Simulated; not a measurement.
# Cs (Fm-3m): from the listed cell to zero pressure, part 2 of 2

Aim: the volume at which the pressure of Cs (Fm-3m) vanishes. The run doesn't test whether this is the element's stable form.

DFT r²SCAN, scalar-relativistic, plane waves, PAW. Earlier steps stand in the parts before.

## Step 6: Volume adjusted, run 5

This is Cs in the fcc structure; at room conditions it is bcc.

Input file input.yaml:

```yaml
crystal:
  lattice:
    - [0.0, 3.8932134488, 3.8932134488]
    - [3.8932134488, 0.0, 3.8932134488]
    - [3.8932134488, 3.8932134488, 0.0]
  atoms:
    - { symbol: Cs, position: [0.0, 0.0, 0.0] }
basis:
  ecutwfc: 500
  ecutrho_ratio: 4
kpoints:
  mp_grid: { grid: [10, 10, 10] }
hamiltonian:
  xc: r2scan
scf:
  occupations: { method: gaussian, width: 0.05 }
output:
  forces: true
  stress: true
  eigenvalues: true
```

The run is started by

```sh
> dft run input.yaml --threads 1 --pin off --max-ram 2560MiB --backend cpu --events-out ev --progress --plain --runs-dir out
```

Output:

```text
Warning: RAYON_NUM_THREADS=1 ignored (pool sized by the plan → 1); use --threads N
Engine: dft, aarch64-unknown-linux-gnu
Pseudopotentials: kind: paw
Pseudopotential: Cs, paw, valence charge 9, recommended cutoff 500 eV (meta_gga), Cs.paw
Functional definition: r2SCAN
  parameter k0 = 0.174
  parameter k1 = 0.065
  parameter a1 = 4.9479
  exchange = r2scan_x(k0 = k0, k1 = k1, a1 = a1)
  correlation = r2scan_c
Crystal: 1 atoms, lattice volume = 118.020 Å³
Basis set: ecut = 500 eV, 2975 PW (Γ), exchange–correlation on 180×180×180 points (64 copies of the dense FFT grid, shifted against one another)
Bands: 9, of which v1, the nominal top of the filled ones, is band 5 counted from 1 (4 counted from 0)
Symmetry: 48 space group operations
Space group: Fm-3m (ITA 225), of the structure as read, at distance tolerance 4.9e-5 Å
k-points: 47 of 1000
Non-local potential: Cs, projectors of the file, l = 0: 3, l = 1: 2, l = 2: 2, l = 3: 2
PAW form: soft (Blöchl's): semilocal exchange-correlation on the pseudo side does not see the compensation charge
PAW frozen core: Cs, regenerated for the run's functional (the file was generated under x = pbe(κ = 0.804, μ = 0.2195149727645171), c = pbe(β = 0.06672455060314922))
PAW one-centre angular grid: Cs, 302 points (default); XC on 160 Gauss nodes
Initial density: superposition of atomic densities (neutral atoms: chi_scale 0, normalization atom), corrected by the library's trained network
Initial wavefunctions: pseudopotential atomic-orbital guess
Functional: x = r2scan, c = r2scan; τ floored in thin density (d = 2e-4 eV/Å³)
SCF iter   1: F=—  HF=-5685.918436 eV  |F-HF|=—  |Δ(HF+E_count)|=         —  Δρ=2.12e-3  dr2=6.52e-3  dr2_τ=1.65e-4  ethr=1.77e-3  ⟨swp⟩=6.0  Hψ=3574  notcnv=0
preconditioner: auto → Kerker (q_TF=auto, 1.777 Å⁻¹)  [metal: Δε(μ)=0.048 eV  Ē_g=2.867 eV  σ=0.050 eV  W_gap=0.46  n_scr=14 (ndim 8)  ℏωp=3.4 eV  f_vac=0.000  D(μ)=1.68/eV (n_scr^D=8)]
SCF iter   2: F=—  HF=-5685.919297 eV  |F-HF|=—  |Δ(HF+E_count)|=   8.61e-4  Δρ=1.10e-3  dr2=1.94e-3  dr2_τ=8.73e-5  ethr=7.25e-5  ⟨swp⟩=2.5  Hψ=1209  notcnv=0  defer=15
SCF iter   3: F=—  HF=-5685.919759 eV  |F-HF|=—  |Δ(HF+E_count)|=   4.62e-4  Δρ=2.57e-4  dr2=2.27e-4  dr2_τ=7.12e-6  ethr=2.16e-5  ⟨swp⟩=2.0  Hψ=769  notcnv=0  defer=15
SCF iter   4: F=—  HF=-5685.919866 eV  |F-HF|=—  |Δ(HF+E_count)|=   1.07e-4  Δρ=8.83e-5  dr2=2.19e-5  dr2_τ=9.51e-7  ethr=2.53e-6  ⟨swp⟩=2.0  Hψ=757  notcnv=0  defer=15
SCF iter   5: F=—  HF=-5685.919886 eV  |F-HF|=—  |Δ(HF+E_count)|=   1.99e-5  Δρ=1.36e-5  dr2=6.82e-7  dr2_τ=9.44e-9  ethr=2.43e-7  ⟨swp⟩=2.2  Hψ=588  notcnv=0  defer=15
SCF iter   6: F=-5685.919887 eV  HF=-5685.919887 eV  |F-HF|=2.73e-8  |Δ(HF+E_count)|=   4.51e-7  Δρ=5.24e-6  dr2=8.82e-8  dr2_τ=5.12e-10  ethr=1.11e-9  ⟨swp⟩=8.2  Hψ=2533  notcnv=0
SCF 1 converged in 6 iterations: F = -5685.919887 eV  dr2 = 8.82e-8
SCF converged after 6 iterations
Free energy (F): -5685.919887 eV
Harris-Foulkes:  -5685.919887 eV  (|F-HF|=2.73e-8)
Internal energy: -5685.917799 eV  (E = F + TS)
E sigma→0 (E₀):  -5685.918843 eV
Entropy (-TS):   -0.002087 eV (-2.087 meV/atom)
Fermi energy:    2.188695 eV
--- Per-component energies (eV) ---
  E_band       = -97.750095
  E_kinetic    = 140.842430
  E_local      = -397.745058  (includes V_loc(G=0)·N_el)
  E_nonlocal   = 29.283755
  E_hartree    = 139.253487
  E_xc         = -160.894306
  E_vxc        = -135.625950  (∫ρ·V_xc dr)
  E_paw        = -5093.312259  (= ΣΔE_a)
  E_vpaw       = -19.803118  (= ΣTr[D̂ρ^β])
  E_aug_tail   = -0.000000  (compensation charges beyond the density's cutoff)
  E_vtau       = 6.793217  (kinetic-family band-sum trace: ∫τ·v_τ [+ j·A + Jᵃ·Aᵃ] dr)
  E_ewald      = -343.395728
  E_core_change = 0.049879  (= ΣΔE_core)
  E_smearing   = -0.002087  (= −TS)
  E_closure    = -0.000000  (closes the sum)
  Σ components = -5685.919887   (vs F -5685.919887, Δ=0.00e0)
--- Forces (eV/Å), atoms counted from 1 ---
  atom   1  Cs    -0.00000000     0.00000000    -0.00000000
  max |Σ_I F_I| component: 3.72e-33 eV/Å
--- Stress (GPa, compression-positive) ---
        0.113024       0.000000      -0.000000
       -0.000000       0.113024       0.000000
        0.000000      -0.000000       0.113024
  P = ⅓ Tr σ = 0.1130 GPa (1.130 kbar)
--- Band table (eV; the first three rows and the last of 47) ---
  k-point 0: bands = ["-22.5910", "-8.9756", "-8.9756", "-8.9756", "0.4509", "4.9406", "4.9406", "4.9406", "6.0898"]
  k-point 1: bands = ["-22.5905", "-8.9882", "-8.9772", "-8.9772", "0.5584", "4.6966", "4.9879", "4.9879", "5.9833"]
  k-point 2: bands = ["-22.5890", "-9.0207", "-8.9814", "-8.9814", "0.8675", "4.2149", "5.0427", "5.0427", "5.8905"]
  k-point 46: bands = ["-22.5831", "-9.0698", "-9.0469", "-9.0225", "2.8951", "3.4239", "3.5005", "4.7242", "6.8150"]
```

Run time: 8.2 s. Hardware: 1 thread of Arm Neoverse V1, shared host; peak memory 0.76 GiB.

This gives: volume 118.020 Å³/atom, pressure 0.11 GPa, no gap.

## Step 7: A new volume, run 6

input.yaml: that of step 6 with these lines changed.

```diff
@@ -2,5 +2,5 @@
   lattice:
-    - [0.0, 3.8932134488, 3.8932134488]
-    - [3.8932134488, 0.0, 3.8932134488]
-    - [3.8932134488, 3.8932134488, 0.0]
+    - [0.0, 3.970288712, 3.970288712]
+    - [3.970288712, 0.0, 3.970288712]
+    - [3.970288712, 3.970288712, 0.0]
   atoms:
```

The run is started by

```sh
> dft run input.yaml --threads 1 --pin off --max-ram 2560MiB --backend cpu --events-out ev --progress --plain --runs-dir out
```

Output:

```text
Warning: RAYON_NUM_THREADS=1 ignored (pool sized by the plan → 1); use --threads N
Engine: dft, aarch64-unknown-linux-gnu
Pseudopotentials: kind: paw
Pseudopotential: Cs, paw, valence charge 9, recommended cutoff 500 eV (meta_gga), Cs.paw
Functional definition: r2SCAN
  parameter k0 = 0.174
  parameter k1 = 0.065
  parameter a1 = 4.9479
  exchange = r2scan_x(k0 = k0, k1 = k1, a1 = a1)
  correlation = r2scan_c
Crystal: 1 atoms, lattice volume = 125.169 Å³
Basis set: ecut = 500 eV, 3143 PW (Γ), exchange–correlation on 180×180×180 points (64 copies of the dense FFT grid, shifted against one another)
Bands: 9, of which v1, the nominal top of the filled ones, is band 5 counted from 1 (4 counted from 0)
Symmetry: 48 space group operations
Space group: Fm-3m (ITA 225), of the structure as read, at distance tolerance 5.0e-5 Å
k-points: 47 of 1000
Non-local potential: Cs, projectors of the file, l = 0: 3, l = 1: 2, l = 2: 2, l = 3: 2
PAW form: soft (Blöchl's): semilocal exchange-correlation on the pseudo side does not see the compensation charge
PAW frozen core: Cs, regenerated for the run's functional (the file was generated under x = pbe(κ = 0.804, μ = 0.2195149727645171), c = pbe(β = 0.06672455060314922))
PAW one-centre angular grid: Cs, 302 points (default); XC on 160 Gauss nodes
Initial density: superposition of atomic densities (neutral atoms: chi_scale 0, normalization atom), corrected by the library's trained network
Initial wavefunctions: pseudopotential atomic-orbital guess
Functional: x = r2scan, c = r2scan; τ floored in thin density (d = 2e-4 eV/Å³)
SCF iter   1: F=—  HF=-5685.918740 eV  |F-HF|=—  |Δ(HF+E_count)|=         —  Δρ=2.10e-3  dr2=6.90e-3  dr2_τ=1.67e-4  ethr=1.77e-3  ⟨swp⟩=6.0  Hψ=3576  notcnv=0
preconditioner: auto → Kerker (q_TF=auto, 1.759 Å⁻¹)  [metal: Δε(μ)=0.044 eV  Ē_g=2.806 eV  σ=0.050 eV  W_gap=0.43  n_scr=14 (ndim 8)  ℏωp=3.3 eV  f_vac=0.000  D(μ)=1.62/eV (n_scr^D=8)]
SCF iter   2: F=—  HF=-5685.921310 eV  |F-HF|=—  |Δ(HF+E_count)|=   2.57e-3  Δρ=1.10e-3  dr2=2.17e-3  dr2_τ=9.51e-5  ethr=7.66e-5  ⟨swp⟩=2.2  Hψ=1208  notcnv=0  defer=16
SCF iter   3: F=—  HF=-5685.922002 eV  |F-HF|=—  |Δ(HF+E_count)|=   6.92e-4  Δρ=2.68e-4  dr2=2.84e-4  dr2_τ=7.09e-6  ethr=2.41e-5  ⟨swp⟩=2.0  Hψ=767  notcnv=0  defer=16
SCF iter   4: F=—  HF=-5685.922179 eV  |F-HF|=—  |Δ(HF+E_count)|=   1.77e-4  Δρ=9.84e-5  dr2=3.32e-5  dr2_τ=9.76e-7  ethr=3.15e-6  ⟨swp⟩=2.0  Hψ=788  notcnv=0  defer=16
SCF iter   5: F=—  HF=-5685.922190 eV  |F-HF|=—  |Δ(HF+E_count)|=   1.12e-5  Δρ=1.56e-5  dr2=6.10e-7  dr2_τ=1.96e-8  ethr=3.68e-7  ⟨swp⟩=2.0  Hψ=577  notcnv=0  defer=16
SCF iter   6: F=—  HF=-5685.922191 eV  |F-HF|=—  |Δ(HF+E_count)|=   1.01e-6  Δρ=7.77e-6  dr2=2.77e-7  dr2_τ=5.11e-10  ethr=1.11e-9  ⟨swp⟩=8.6  Hψ=2538  notcnv=0
SCF iter   7: F=-5685.922191 eV  HF=-5685.922191 eV  |F-HF|=1.45e-7  |Δ(HF+E_count)|=   2.81e-8  Δρ=3.68e-6  dr2=6.86e-8  dr2_τ=1.12e-10  ethr=1.11e-9  ⟨swp⟩=4.3  Hψ=2227  notcnv=0
SCF 1 converged in 7 iterations: F = -5685.922191 eV  dr2 = 6.86e-8
SCF converged after 7 iterations
Free energy (F): -5685.922191 eV
Harris-Foulkes:  -5685.922191 eV  (|F-HF|=1.45e-7)
Internal energy: -5685.920126 eV  (E = F + TS)
E sigma→0 (E₀):  -5685.921159 eV
Entropy (-TS):   -0.002065 eV (-2.065 meV/atom)
Fermi energy:    1.942804 eV
--- Per-component energies (eV) ---
  E_band       = -100.169453
  E_kinetic    = 140.721806
  E_local      = -408.576116  (includes V_loc(G=0)·N_el)
  E_nonlocal   = 29.259803
  E_hartree    = 143.472711
  E_xc         = -160.816283
  E_vxc        = -135.539918  (∫ρ·V_xc dr)
  E_paw        = -5093.302545  (= ΣΔE_a)
  E_vpaw       = -19.792220  (= ΣTr[D̂ρ^β])
  E_aug_tail   = -0.000000  (compensation charges beyond the density's cutoff)
  E_vtau       = 6.813584  (kinetic-family band-sum trace: ∫τ·v_τ [+ j·A + Jᵃ·Aᵃ] dr)
  E_ewald      = -336.729382
  E_core_change = 0.049879  (= ΣΔE_core)
  E_smearing   = -0.002065  (= −TS)
  E_closure    = -0.000000  (closes the sum)
  Σ components = -5685.922191   (vs F -5685.922191, Δ=0.00e0)
--- Forces (eV/Å), atoms counted from 1 ---
  atom   1  Cs    -0.00000000     0.00000000     0.00000000
  max |Σ_I F_I| component: 1.75e-32 eV/Å
--- Stress (GPa, compression-positive) ---
       -0.004650       0.000000      -0.000000
       -0.000000      -0.004650       0.000000
       -0.000000       0.000000      -0.004650
  P = ⅓ Tr σ = -0.0046 GPa (-0.046 kbar)
--- Band table (eV; the first three rows and the last of 47) ---
  k-point 0: bands = ["-22.8664", "-9.2574", "-9.2574", "-9.2574", "0.2639", "4.6688", "4.6688", "4.6688", "5.7647"]
  k-point 1: bands = ["-22.8660", "-9.2676", "-9.2587", "-9.2587", "0.3658", "4.4334", "4.7134", "4.7134", "5.6651"]
  k-point 2: bands = ["-22.8649", "-9.2942", "-9.2622", "-9.2622", "0.6597", "3.9615", "4.7655", "4.7655", "5.5778"]
  k-point 46: bands = ["-22.8604", "-9.3346", "-9.3159", "-9.2959", "2.6826", "3.1745", "3.2132", "4.3937", "6.4127"]
```

It took 10 s on 1 thread of Arm Neoverse V1, shared host; peak memory 0.77 GiB.

This gives: volume 125.169 Å³/atom, pressure 0.00 GPa, a metal on this mesh.

## Step 8: The runs together

| run | functional | volume (Å³/atom) | pressure (GPa) | energy from the first of its functional (meV/atom) | k mesh |
| --- | --- | --- | --- | --- | --- |
| 1 | PBE | 123.104 | -0.09 | 0.0 | 4×4×4 |
| 2 | PBE | 122.612 | -0.08 | -0.3 | 4×4×4 |
| 3 | PBE | 117.550 | 0.00 | -1.5 | 4×4×4 |
| 4 | r2SCAN | 117.550 | 0.12 | 0.0 | 10×10×10 |
| 5 | r2SCAN | 118.020 | 0.11 | -0.3 | 10×10×10 |
| 6 | r2SCAN | 125.169 | 0.00 | -2.7 | 10×10×10 |

The functional changes along the chain: a cheaper one finds the volume first.

## Step 9: Summary of results

This closing draws on all 2 parts. Changes of volume or cell count from the first structure of part 1.

| quantity | value |
| --- | --- |
| volume | 125.169 Å³/atom |
| pressure | 0.00 GPa |
| conventional cell | a = 7.941 Å, b = 7.941 Å, c = 7.941 Å, α = 90.00°, β = 90.00°, γ = 90.00° |
| gap on the mesh | none (metal) |

The volume went from 123.10 to 125.17 Å³/atom (+1.7 %), where 0.00 GPa is left.
